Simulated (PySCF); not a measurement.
**C9H10: geometry, NMR shifts and electronic excitations**

Aim: predict the NMR shifts and electronic excitations of C9H10 (`C=CCc1ccccc1`).

The runs use PySCF 2.14.0, with density-fitted response routines of our own; the level of theory stands in each step. All values are computed, except where a source is named. Atoms count from 0, in the outputs and in this text.

## Step 1: The molecule as given

19 atoms, charge 0, multiplicity 1; geometry from: GFN2-xTB.

Bonds of the start (Å): C0–C1 1.32, C1–C2 1.50, C2–C3 1.51, C3–C4 1.39, C4–C5 1.38, C5–C6 1.38, C6–C7 1.38, C7–C8 1.38, C8–C3 1.39, C0–H9 1.08, C0–H10 1.08, C1–H11 1.08, C2–H12 1.09, C2–H13 1.09, C4–H14 1.08, C5–H15 1.08, C6–H16 1.08, C7–H17 1.08, C8–H18 1.08.

## Step 2: Relaxing the molecule at PBE0-D3(BJ)/def2-SVP

What the job is given:

```
{"job": {"xc": "PBE0", "basis": "def2-SVP", "d3": "d3bj", "grid": 1, "kind": "geom"}, "charge": 0, "multiplicity": 1}
C      3.125979    -0.335703    -0.596320
C      2.186643     0.355560     0.020299
C      1.214289    -0.224365     1.004844
C     -0.185412    -0.077510     0.467799
C     -0.674093    -0.988953    -0.459723
C     -1.945518    -0.845517    -0.984516
C     -2.743653     0.215568    -0.591401
C     -2.261822     1.133013     0.325790
C     -0.989334     0.987647     0.850303
H      3.794430     0.116581    -1.309165
H      3.272271    -1.387444    -0.409591
H      2.055050     1.410182    -0.185395
H      1.444988    -1.277927     1.172627
H      1.299014     0.309720     1.954842
H     -0.051131    -1.816109    -0.769672
H     -2.315918    -1.563151    -1.702093
H     -3.737476     0.326820    -0.999277
H     -2.879048     1.964075     0.635031
H     -0.619061     1.706764     1.568156
```

**Question.** This job is followed by: GIAO PBE0/pcSseg-1 NMR shielding, non-relativistic, gas phase; TDDFT CAM-B3LYP/def2-SVPD, vertical, gas phase, core orbitals frozen in the response; GIAO B3LYP/pcSseg-1 NMR shielding, non-relativistic, gas phase. Predict these results of the whole session: point group; rotational constants (main isotopes); 13C shifts against TMS (PBE0/pcSseg-1, means over atoms taken as alike); 1H shifts against TMS (PBE0/pcSseg-1, means over atoms taken as alike); lowest singlet (CAM-B3LYP/def2-SVPD); brightest single state of those computed; lowest triplet; vertical ionisation energy (ΔSCF); range of the shift of C3.

**Answer**, as computed:

| quantity | value |
| --- | --- |
| point group | C1 |
| rotational constants (main isotopes) | 4.21, 0.99, 0.83 GHz |
| 13C shifts against TMS (PBE0/pcSseg-1, means over atoms taken as alike) | 147.8, 144.9, 134.6, 133.9, 132.0, 123.8, 44.8 ppm |
| 1H shifts against TMS (PBE0/pcSseg-1, means over atoms taken as alike) | 7.41, 7.36, 7.32, 6.03, 5.51, 5.41, 3.31 ppm |
| measured, and computed on the same scale | H11 δ 5.89, 6.03; H9 δ 5.00, 5.41; H10 δ 5.01, 5.51 ppm |
| lowest singlet (CAM-B3LYP/def2-SVPD) | 5.39 eV (230 nm), f = 0.003 |
| brightest single state of those computed | state 3, 6.75 eV, f = 0.745 |
| lowest triplet | 4.05 eV |
| vertical ionisation energy (ΔSCF) | 8.83 eV |
| range of the shift of C3 | 144.9 to 146.5 ppm |

What this shows: Over 13 steps the energy fell by 0.078 eV; of the close pairs, C0–H10 changed most, 1.078 to 1.095 Å. Against the measured 1H shifts the unscaled results are off by 0.35 ppm on average (signed mean +0.35, 3 signals). Vibration, temperature and solvent are missing from the calculation, and it holds one conformer, so part of the miss against the measured shifts is not the functional's. The lowest singlet, at 5.39 eV, is HOMO→LUMO 0.46, HOMO−1→LUMO+1 0.36 and is weak; of the 10 states computed, the strongest absorption comes from state 3 at 6.75 eV. The lowest triplet lies 1.33 eV below the lowest singlet (triplets in Tamm-Dancoff, singlets in full TDDFT). The orbital energy would give 8.21 eV for ionisation, ΔSCF gives 8.83 eV. Across the 2 runs the shift of C3 moves most, between 144.9 (PBE0/pcSseg-1) and 146.5 ppm (B3LYP/pcSseg-1).

**Sources of the measured values.**

From Pretsch, Buehlmann, Badertscher, Structure Determination of Organic Compounds, 4th ed. (2009), for a solution: 1H shift of H11 against TMS 5.89 ppm; 1H shift of H9 against TMS 5 ppm; 1H shift of H10 against TMS 5.01 ppm.

Wall times with 19 atoms in the input: B3LYP/pcSseg-1 NMR shielding, 45 s; PBE0/pcSseg-1 NMR shielding, 54 s; PBE0-D3(BJ)/def2-SVP geometry optimisation, 5 min; TDDFT CAM-B3LYP/def2-SVPD, 11 min. They ran on one thread (processor not recorded). This isn't a like-for-like benchmark.
